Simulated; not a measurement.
# KF: a trial structure relaxed, part 2 of 3

Aim: relax KF from this start, CaSi type (Cmcm, No. 63), and see where it ends.

DFT PBE, scalar-relativistic, plane waves, PAW. The steps go on from the part before.

## (5) The relaxation (candidate A)

File input.yaml:

```yaml
crystal:
  lattice:
    - [1.7729448228, -5.4738789574, 0.0]
    - [1.7729448228, 5.4738789574, 0.0]
    - [0.0, 0.0, 3.9925047139]
  atoms:
    - { symbol: K, position: [0.6271107761, 0.3728892239, 0.25] }
    - { symbol: K, position: [0.3728892239, 0.6271107761, 0.75] }
    - { symbol: F, position: [0.8709249434, 0.1290750566, 0.25] }
    - { symbol: F, position: [0.1290750566, 0.8709249434, 0.75] }
basis:
  ecutwfc: 420
kpoints:
  mp_grid: { grid: [8, 8, 6] }
hamiltonian:
  xc: pbe
scf:
  occupations: { method: gaussian, width: 0.02 }
output:
  forces: true
  stress: true
  eigenvalues: true
  write_density: true
  write_potential: true
  elf: true
  volumetric_format: npy
relax:
  adjacent_minimum: "off"
  f_tol: 0.01
  max_steps: 80
  cell: { stress_tol: 0.05 }
```

On the command line:

```console
dft run input.yaml --threads 1 --pin off --max-ram 2560MiB --backend cpu --events-out ev --progress --plain --runs-dir out
```

What it wrote:

```text
Warning: RAYON_NUM_THREADS=1 ignored (pool sized by the plan → 1); use --threads N
Engine: dft, aarch64-unknown-linux-gnu
Pseudopotentials: kind: paw
Pseudopotential: K, paw, valence charge 9, recommended cutoff 420 eV (normal), K.paw
Pseudopotential: F, paw, valence charge 7, recommended cutoff 420 eV (normal), F.paw
Functional definition: PBE
  parameter kappa = 0.804
  parameter beta = 0.06672455060314922
  exchange = pbe_x(kappa = kappa, mu = beta*pi^2/3)
  correlation = pbe_c(beta = beta)
Crystal: 4 atoms, lattice volume = 77.494 Å³
Basis set: ecut = 420 eV, 1527 PW (Γ), exchange–correlation on 80×80×54 points (8 copies of the dense FFT grid, shifted against one another)
Bands: 20, of which v1, the nominal top of the filled ones, is band 16 counted from 1 (15 counted from 0)
Symmetry: 8 space group operations
Space group: Cmcm (ITA 63), of the structure as read, at distance tolerance 4.3e-5 Å
k-points: 84 of 384
Non-local potential: K, projectors of the file, l = 0: 3, l = 1: 2, l = 2: 2
Non-local potential: F, projectors of the file, l = 0: 2, l = 1: 2, l = 2: 1
PAW form: soft (Blöchl's): semilocal exchange-correlation on the pseudo side does not see the compensation charge
PAW one-centre angular grid: K, 110 points (default); XC on 64 Gauss nodes
PAW one-centre angular grid: F, 110 points (default); XC on 64 Gauss nodes
Initial density: superposition of atomic densities (neutral atoms: chi_scale 0, normalization atom), corrected by the library's trained network
Initial wavefunctions: pseudopotential atomic-orbital guess
Functional: x = pbe(κ = 0.804, μ = 0.2195149727645171), c = pbe(β = 0.06672455060314922)
SCF iter   1: F=—  HF=-4697.331136 eV  |F-HF|=—  |Δ(HF+E_count)|=         —  Δρ=6.54e-4  dr2=2.95e-4  ethr=1.77e-3  ⟨swp⟩=6.8  Hψ=8797  notcnv=0
preconditioner: auto → none  [insulator: Δε(μ)=5.833 eV  Ē_g=16.187 eV  σ=0.020 eV  W_gap=1.00  n_scr=14 (ndim 8)  ℏωp=22.3 eV  f_vac=0.092  D(μ)=0.00/eV (n_scr^D=0)  ε∞_Penn≈2.9]
SCF iter   2: F=—  HF=-4697.330203 eV  |F-HF|=—  |Δ(HF+E_count)|=   9.33e-4  Δρ=3.67e-4  dr2=1.13e-4  ethr=9.21e-7  ⟨swp⟩=2.2  Hψ=4070  notcnv=0
SCF iter   3: F=—  HF=-4697.330212 eV  |F-HF|=—  |Δ(HF+E_count)|=   9.24e-6  Δρ=1.75e-4  dr2=1.52e-5  ethr=3.52e-7  ⟨swp⟩=2.1  Hψ=2295  notcnv=0
SCF iter   4: F=—  HF=-4697.330153 eV  |F-HF|=—  |Δ(HF+E_count)|=   5.89e-5  Δρ=8.75e-5  dr2=6.27e-6  ethr=4.76e-8  ⟨swp⟩=2.0  Hψ=2815  notcnv=0
SCF iter   5: F=—  HF=-4697.330151 eV  |F-HF|=—  |Δ(HF+E_count)|=   1.72e-6  Δρ=3.84e-5  dr2=7.92e-7  ethr=1.96e-8  ⟨swp⟩=2.1  Hψ=2677  notcnv=0
SCF iter   6: F=—  HF=-4697.330151 eV  |F-HF|=—  |Δ(HF+E_count)|=   9.46e-8  Δρ=1.33e-5  dr2=1.86e-7  ethr=2.47e-9  ⟨swp⟩=2.0  Hψ=2240  notcnv=0
SCF iter   7: F=-4697.330151 eV  HF=-4697.330151 eV  |F-HF|=2.38e-10  |Δ(HF+E_count)|=   2.23e-8  Δρ=1.47e-6  dr2=1.72e-9  ethr=3.13e-10  ⟨swp⟩=8.0  Hψ=11335  notcnv=0
SCF 1 converged in 7 iterations: F = -4697.330151 eV  dr2 = 1.72e-9
relax step   1: F+E_penalty+E_count = -4697.33015141 eV  Δ(F+E_penalty+E_count) = +0.000e0 eV  max|allowed force component| = 2.130e-3 eV/Å  Δτ_max = 0.0000 Å  P = +0.160 GPa  Ω = 77.494 Å³  (7 SCF iters, dr2 threshold 1.00e-7 eV, accepted)
Crystal: 4 atoms, lattice volume = 78.137 Å³
Basis set: ecut = 420 eV, 1531 PW (Γ), exchange–correlation on 80×80×54 points (8 copies of the dense FFT grid, shifted against one another)
Initial density: handed on by an earlier stage of this run
Initial wavefunctions: those handed on with the density
iter 1 solved again at ethr=4.18e-6 eV; its pass at ethr=3.10e-3 eV (dr2=1.34e-3 eV) is discarded
SCF iter   1: F=—  HF=-4697.329911 eV  |F-HF|=—  |Δ(HF+E_count)|=         —  Δρ=1.58e-3  dr2=1.50e-3  ethr=4.18e-6  ⟨swp⟩=2.5  Hψ=9878  notcnv=0
preconditioner: auto → none  [insulator: Δε(μ)=5.823 eV  Ē_g=16.172 eV  σ=0.020 eV  W_gap=1.00  n_scr=14 (ndim 8)  ℏωp=22.2 eV  f_vac=0.098  D(μ)=0.00/eV (n_scr^D=0)  ε∞_Penn≈2.9]
SCF iter   2: F=—  HF=-4697.329435 eV  |F-HF|=—  |Δ(HF+E_count)|=   4.76e-4  Δρ=9.30e-4  dr2=2.91e-4  ethr=4.18e-6  ⟨swp⟩=2.0  Hψ=3078  notcnv=0
SCF iter   3: F=—  HF=-4697.329369 eV  |F-HF|=—  |Δ(HF+E_count)|=   6.66e-5  Δρ=3.54e-4  dr2=4.85e-5  ethr=9.10e-7  ⟨swp⟩=2.0  Hψ=2856  notcnv=0
SCF iter   4: F=—  HF=-4697.329242 eV  |F-HF|=—  |Δ(HF+E_count)|=   1.26e-4  Δρ=1.49e-4  dr2=7.88e-6  ethr=1.51e-7  ⟨swp⟩=2.0  Hψ=2198  notcnv=0
SCF iter   5: F=—  HF=-4697.329241 eV  |F-HF|=—  |Δ(HF+E_count)|=   1.23e-6  Δρ=5.13e-5  dr2=4.49e-7  ethr=2.46e-8  ⟨swp⟩=2.1  Hψ=2269  notcnv=0
SCF iter   6: F=-4697.329241 eV  HF=-4697.329241 eV  |F-HF|=8.34e-9  |Δ(HF+E_count)|=   1.09e-7  Δρ=8.63e-6  dr2=8.93e-9  ethr=3.55e-10  ⟨swp⟩=8.9  Hψ=11153  notcnv=0
SCF 2 converged in 6 iterations: F = -4697.329241 eV  dr2 = 8.93e-9
relax step   2: F+E_penalty+E_count = -4697.32924121 eV  Δ(F+E_penalty+E_count) = +9.102e-4 eV  max|allowed force component| = 4.752e-3 eV/Å  Δτ_max = 0.0084 Å  P = -0.030 GPa  Ω = 78.137 Å³  energy of the carried Pulay correction = -1.220e-3 eV  (6 SCF iters, dr2 threshold 1.14e-7 eV, accepted)
Crystal: 4 atoms, lattice volume = 78.106 Å³
iter 1 solved again at ethr=8.06e-8 eV; its pass at ethr=3.10e-3 eV (dr2=2.58e-5 eV) is discarded
SCF iter   1: F=—  HF=-4697.329509 eV  |F-HF|=—  |Δ(HF+E_count)|=         —  Δρ=2.40e-4  dr2=2.12e-5  ethr=8.06e-8  ⟨swp⟩=2.1  Hψ=9680  notcnv=0
preconditioner: auto → none  [insulator: Δε(μ)=5.800 eV  Ē_g=16.160 eV  σ=0.020 eV  W_gap=1.00  n_scr=14 (ndim 8)  ℏωp=22.2 eV  f_vac=0.098  D(μ)=0.00/eV (n_scr^D=0)  ε∞_Penn≈2.9]
SCF iter   2: F=—  HF=-4697.329385 eV  |F-HF|=—  |Δ(HF+E_count)|=   1.24e-4  Δρ=1.00e-4  dr2=2.65e-6  ethr=6.63e-8  ⟨swp⟩=2.0  Hψ=2659  notcnv=0
SCF iter   3: F=—  HF=-4697.329385 eV  |F-HF|=—  |Δ(HF+E_count)|=   9.79e-8  Δρ=4.98e-5  dr2=1.05e-6  ethr=8.27e-9  ⟨swp⟩=2.0  Hψ=2856  notcnv=0
SCF iter   4: F=-4697.329385 eV  HF=-4697.329385 eV  |F-HF|=1.36e-8  |Δ(HF+E_count)|=   2.38e-7  Δρ=1.71e-5  dr2=4.50e-8  ethr=1.47e-10  ⟨swp⟩=6.0  Hψ=10654  notcnv=0
SCF 3 converged in 4 iterations: F = -4697.329385 eV  dr2 = 4.50e-8
relax step   3: F+E_penalty+E_count = -4697.32938503 eV  Δ(F+E_penalty+E_count) = -1.438e-4 eV  max|allowed force component| = 9.319e-4 eV/Å  Δτ_max = 0.0015 Å  P = -0.015 GPa  Ω = 78.106 Å³  energy of the carried Pulay correction = -1.162e-3 eV  (4 SCF iters, dr2 threshold 4.72e-8 eV, accepted)
[... 9 lines left out ...]
relax step   4: F+E_penalty+E_count = -4697.32930925 eV  Δ(F+E_penalty+E_count) = +7.578e-5 eV  max|allowed force component| = 1.036e-3 eV/Å  Δτ_max = 0.0019 Å  P = -0.003 GPa  Ω = 78.171 Å³  energy of the carried Pulay correction = -1.284e-3 eV  (5 SCF iters, dr2 threshold 9.33e-9 eV, accepted)
[... 10 lines left out ...]
relax step   5: F+E_penalty+E_count = -4697.33069572 eV  Δ(F+E_penalty+E_count) = -1.386e-3 eV  max|allowed force component| = 1.164e-3 eV/Å  Δτ_max = 0.0000 Å  P = +0.036 GPa  Ω = 78.171 Å³  stress off target by 8.02e-2 GPa  SCF on the basis re-selected at this cell (its energy is not comparable with the rows above)  (6 SCF iters)
[... 11 lines left out ...]
relax step   6: F+E_penalty+E_count = -4697.33031007 eV  Δ(F+E_penalty+E_count) = +3.856e-4 eV  max|allowed force component| = 1.815e-3 eV/Å  Δτ_max = 0.0044 Å  P = +0.015 GPa  Ω = 78.430 Å³  energy of the carried Pulay correction = -4.978e-4 eV  (6 SCF iters, dr2 threshold 1.61e-8 eV, accepted)
[... 13 lines left out ...]
relax step   7: F+E_penalty+E_count = -4697.32988858 eV  Δ(F+E_penalty+E_count) = +4.215e-4 eV  max|allowed force component| = 8.194e-3 eV/Å  Δτ_max = 0.0060 Å  P = -0.011 GPa  Ω = 78.643 Å³  energy of the carried Pulay correction = -9.145e-4 eV  (8 SCF iters, accepted)
iter 1 solved again at ethr=6.57e-7 eV; its pass at ethr=3.10e-3 eV (dr2=2.10e-4 eV) is discarded
SCF iter   1: F=—  HF=-4697.331070 eV  |F-HF|=—  |Δ(HF+E_count)|=         —  Δρ=6.45e-5  dr2=4.36e-7  ethr=6.57e-7  ⟨swp⟩=3.0  Hψ=12600  notcnv=0
eigensolver tolerance schedule: the retry pair's looser diagonalisation over-reported the residual by 481.02 of it (diagonalisation noise at 0.11 of the residual, at the tolerance the schedule requests for it); recorded, not acted on — ethr = c·dr2/N_el stays at c = 1.0e-1
preconditioner: auto → none  [insulator: Δε(μ)=5.766 eV  Ē_g=16.131 eV  σ=0.020 eV  W_gap=1.00  n_scr=14 (ndim 8)  ℏωp=22.2 eV  f_vac=0.108  D(μ)=0.00/eV (n_scr^D=0)  ε∞_Penn≈2.9]
SCF iter   2: F=—  HF=-4697.330940 eV  |F-HF|=—  |Δ(HF+E_count)|=   1.30e-4  Δρ=2.88e-5  dr2=1.33e-7  ethr=1.36e-9  ⟨swp⟩=2.0  Hψ=3025  notcnv=0
SCF iter   3: F=—  HF=-4697.330941 eV  |F-HF|=—  |Δ(HF+E_count)|=   1.64e-6  Δρ=1.45e-5  dr2=3.32e-8  ethr=4.17e-10  ⟨swp⟩=2.0  Hψ=2198  notcnv=0
SCF iter   4: F=—  HF=-4697.330942 eV  |F-HF|=—  |Δ(HF+E_count)|=   3.65e-7  Δρ=2.48e-6  dr2=2.34e-9  ethr=1.04e-10  ⟨swp⟩=2.0  Hψ=2856  notcnv=0
SCF iter   5: F=—  HF=-4697.330942 eV  |F-HF|=—  |Δ(HF+E_count)|=   1.91e-9  Δρ=6.62e-7  dr2=1.02e-10  ethr=7.30e-12  ⟨swp⟩=3.0  Hψ=2994  notcnv=0
SCF iter   6: F=-4697.330942 eV  HF=-4697.330942 eV  |F-HF|=6.37e-12  |Δ(HF+E_count)|=  5.86e-10  Δρ=1.35e-7  dr2=1.21e-11  ethr=1.00e-12  ⟨swp⟩=5.0  Hψ=7056  notcnv=0
SCF 8 converged in 6 iterations: F = -4697.330942 eV  dr2 = 1.21e-11
relax step   8: F+E_penalty+E_count = -4697.33094173 eV  Δ(F+E_penalty+E_count) = -1.053e-3 eV  max|allowed force component| = 8.255e-3 eV/Å  Δτ_max = 0.0000 Å  P = +0.003 GPa  Ω = 78.643 Å³  stress off target by 2.16e-2 GPa  SCF on the basis re-selected at this cell (its energy is not comparable with the rows above)  (6 SCF iters)
basis re-selected at this cell: Δ(F+E_penalty+E_count) = -1.053e-3 eV, ΔP = +0.014 GPa vs the last step (what re-selecting the basis moved, of the pressure what is left beyond the Pulay correction that the steps carried, after the strain that the cell walked since its last selection, with what the two solves' SCF thresholds leave and, on support functions, any second-order correction that the steps lacked; it is no measure of the basis error at this ecutwfc). This SCF's stress stands 2.16e-2 GPa from its target on what of the cell is left free (relax.cell.stress_tol is 5.00e-2 GPa) and its largest allowed force component is 8.26e-3 eV/Å (relax.f_tol is 1.00e-2 eV/Å): within both
SCF converged after 6 iterations
Free energy (F): -4697.330942 eV
Harris-Foulkes:  -4697.330942 eV  (|F-HF|=6.37e-12)
Internal energy: -4697.330942 eV  (E = F + TS)
E sigma→0 (E₀):  -4697.330942 eV
Fermi energy:    4.316098 eV
--- Per-component energies (eV) ---
  E_band       = -259.076366
  E_kinetic    = 923.369087
  E_local      = -2246.028146  (includes V_loc(G=0)·N_el)
  E_nonlocal   = 171.779782
  E_hartree    = 809.315828
  E_xc         = -432.545320
  E_vxc        = -537.639528  (∫ρ·V_xc dr)
  E_paw        = -1964.205497  (= ΣΔE_a)
  E_vpaw       = -189.193343  (= ΣTr[D̂ρ^β])
  E_aug_tail   = 0.004120  (compensation charges beyond the density's cutoff)
  E_ewald      = -1959.020797
  E_smearing   = -0.000000  (= −TS)
  E_closure    = -0.000000  (closes the sum)
  Σ components = -4697.330942   (vs F -4697.330942, Δ=0.00e0)
--- Forces (eV/Å), atoms counted from 1 ---
  atom   1  K      0.00000000    -0.00825546    -0.00000000
  atom   2  K      0.00000000     0.00825546     0.00000000
  atom   3  F      0.00000000    -0.00485778     0.00000000
  atom   4  F      0.00000000     0.00485778    -0.00000000
  max |Σ_I F_I| component: 0.00e0 eV/Å
--- Stress (GPa, compression-positive) ---
        0.003175       0.000000      -0.000000
        0.000000       0.021588      -0.000000
       -0.000000      -0.000000      -0.016359
  P = ⅓ Tr σ = 0.0028 GPa (0.028 kbar)
--- Band table (eV; the first three rows and the last of 84) ---
  k-point 0: bands = ["-25.1445", "-25.0335", "-17.2817", "-17.2598", "-8.9875", "-8.6354", "-8.3873", "-8.3861", "-8.3780", "-8.3667", "0.9573", "1.2401", "1.3862", "1.3905", "1.4005", "1.4041", "7.1991", "9.8219", "10.7879", "11.0528"]
  k-point 1: bands = ["-25.1315", "-25.0352", "-17.2964", "-17.2779", "-8.9461", "-8.6176", "-8.4077", "-8.3914", "-8.3756", "-8.3577", "0.9730", "1.1167", "1.2246", "1.3328", "1.3412", "1.3641", "7.6236", "10.0330", "10.8804", "10.9689"]
  k-point 2: bands = ["-25.0999", "-25.0441", "-17.3250", "-17.3149", "-8.8356", "-8.6007", "-8.4659", "-8.4116", "-8.3511", "-8.3406", "0.8838", "0.9086", "1.0513", "1.2195", "1.2238", "1.2602", "8.6550", "10.3368", "10.7103", "11.0867"]
  k-point 83: bands = ["-25.0656", "-25.0656", "-17.3439", "-17.3439", "-8.7405", "-8.7405", "-8.3568", "-8.3568", "-8.3363", "-8.3363", "0.5810", "0.5810", "1.1770", "1.1770", "1.1789", "1.1789", "10.0804", "10.0804", "11.3144", "11.3144"]
--- Relaxed structure (6 steps of the walk, 6 accepted, 2 SCFs on fresh bases) ---
  F+E_penalty+E_count = -4697.33094173 eV   max|allowed force component| = 8.255e-3 eV/Å   (the final SCF, on the basis selected at the relaxed cell)
  cell:  # Å, volume = 78.6434 Å³
    - [1.7798452621994347, -5.5514686832254725, 4.039539277102678e-34]
    - [1.7798452621994347, 5.5514686832254725, 1.5667882299896925e-34]
    - [6.312460690227162e-34, -9.017800986038804e-35, 3.979626019328842]
  atoms:
    - { symbol: K, position: [0.6282143772789662, 0.371785622721034, 0.25] }
    - { symbol: K, position: [0.371785622721034, 0.6282143772789662, 0.7499999999999999] }
    - { symbol: F, position: [0.8691996075232062, 0.13080039247679393, 0.25] }
    - { symbol: F, position: [0.13080039247679393, 0.8691996075232062, 0.7499999999999999] }
```


The steps of the relaxation:

```csv
step,E - E(step 1) (eV/cell),largest force component (eV/Å),pressure (GPa),volume (Å³)
1,0.0000,0.0021,0.16,77.49
2,0.0009,0.0048,-0.03,78.14
3,0.0008,0.0009,-0.01,78.11
4,0.0008,0.0010,0.00,78.17
5,-0.0005,0.0012,0.04,78.17
6,-0.0002,0.0018,0.01,78.43
7,0.0003,0.0082,-0.01,78.64
8,-0.0008,0.0083,0.00,78.64
```

Step 1 is the start. Steps 5, 8 each repeat the geometry before them on a plane-wave basis chosen anew, so the energy can jump there without any move. The walk judges its steps with a correction for the finite basis (Pulay term) that this column leaves out, so accepted steps can climb here and lower ones be refused.

Lengths and angles in the start's conventional setting:

|  | before | after | change |
| --- | --- | --- | --- |
| a (Å) | 3.546 | 3.560 | +0.4 % |
| b (Å) | 10.948 | 11.103 | +1.4 % |
| c (Å) | 3.993 | 3.980 | -0.3 % |
| volume (Å³/atom) | 19.37 | 19.66 | +1.5 % |
| shortest distance (Å) | 2.669 | 2.670 | 0.0 % |
| space group (0.01 Å) | Cmcm | Cmcm | same |

Forces and stress were held to the start's 8 operations: a distortion of lower symmetry was not tested.

Axes a, b and c in the maps are those of this run's conventional cell (a, b, c = 3.560, 11.103, 3.980 Å).

Density in a lattice plane of the grid's cell (edges 11.10 and 3.98 Å, at 0.000 of the third edge), which holds K and F.

Values in e/Å³, 6 rows by 12 columns:
```
0.03 0.02 0.02 0.01 0.02 0.02 0.04 2.45 2.82 0.10 3.44 1.96
0.03 0.02 0.02 0.01 0.02 0.02 0.04 2.45 2.82 0.10 3.44 1.96
0.02 0.14 0.18 0.03 0.27 0.24 0.02 0.24 0.27 0.03 0.18 0.14
0.03 1.96 3.44 0.10 2.82 2.45 0.04 0.02 0.02 0.01 0.02 0.02
0.03 1.96 3.44 0.10 2.82 2.45 0.04 0.02 0.02 0.01 0.02 0.02
0.02 0.14 0.18 0.03 0.27 0.24 0.02 0.24 0.27 0.03 0.18 0.14
```
Columns run along the first of these edges and rows up along the second, over one cell in 12 and 6 even steps from the bottom left corner. Atoms in the plane (fractional): K at (0.37, 0.25), K at (0.63, 0.75), F at (0.13, 0.25), F at (0.87, 0.75).

ELF in the same plane.

Ten even steps from ' ' (0.00) to '@' (0.87):
```
                          ##@@@@@@**  ++@@@@%%++
..                      ..@@@@++@@%%  ##%%==@@**
                          ##@@@@@@**  ++@@@@%%++
  ..==**++::  ..**%%**..  ..**%%**..  ::++**==..
  ++%%@@@@++  **@@@@@@##                        
..**@@==%%##  %%@@++@@@@..                      
  ++%%@@@@++  **@@@@@@##                        
  ..==**++::  ..**%%**..  ..**%%**..  ::++**==..
```
Columns run along the first of these edges and rows up along the second, over one cell in 24 and 8 even steps from the bottom left corner. Atoms in the plane (fractional): K at (0.37, 0.25), K at (0.63, 0.75), F at (0.13, 0.25), F at (0.87, 0.75).

Both are smooth fields of the valence electrons: close to the nuclei they are not physical.

The highest ELF values outside the cores: 0.82 in the shell around F, 0.6 Å from F.

(Part 2 of 3 ends here.)

Cost: 8 timed runs behind this (inputs of 2 to 4 atoms) needed 2.3 to 58 s of wall time each (median 3 s), on one thread of Arm Neoverse V1. For example: PBE single point (4 atoms), 2.8 s; PBE cell relaxation (6 runs, 2 to 4 atoms), 2.3 to 58 s each. The times give a sense of scale, and aren't a controlled comparison. The hosts were shared, so the times are rough. The program was a development build.
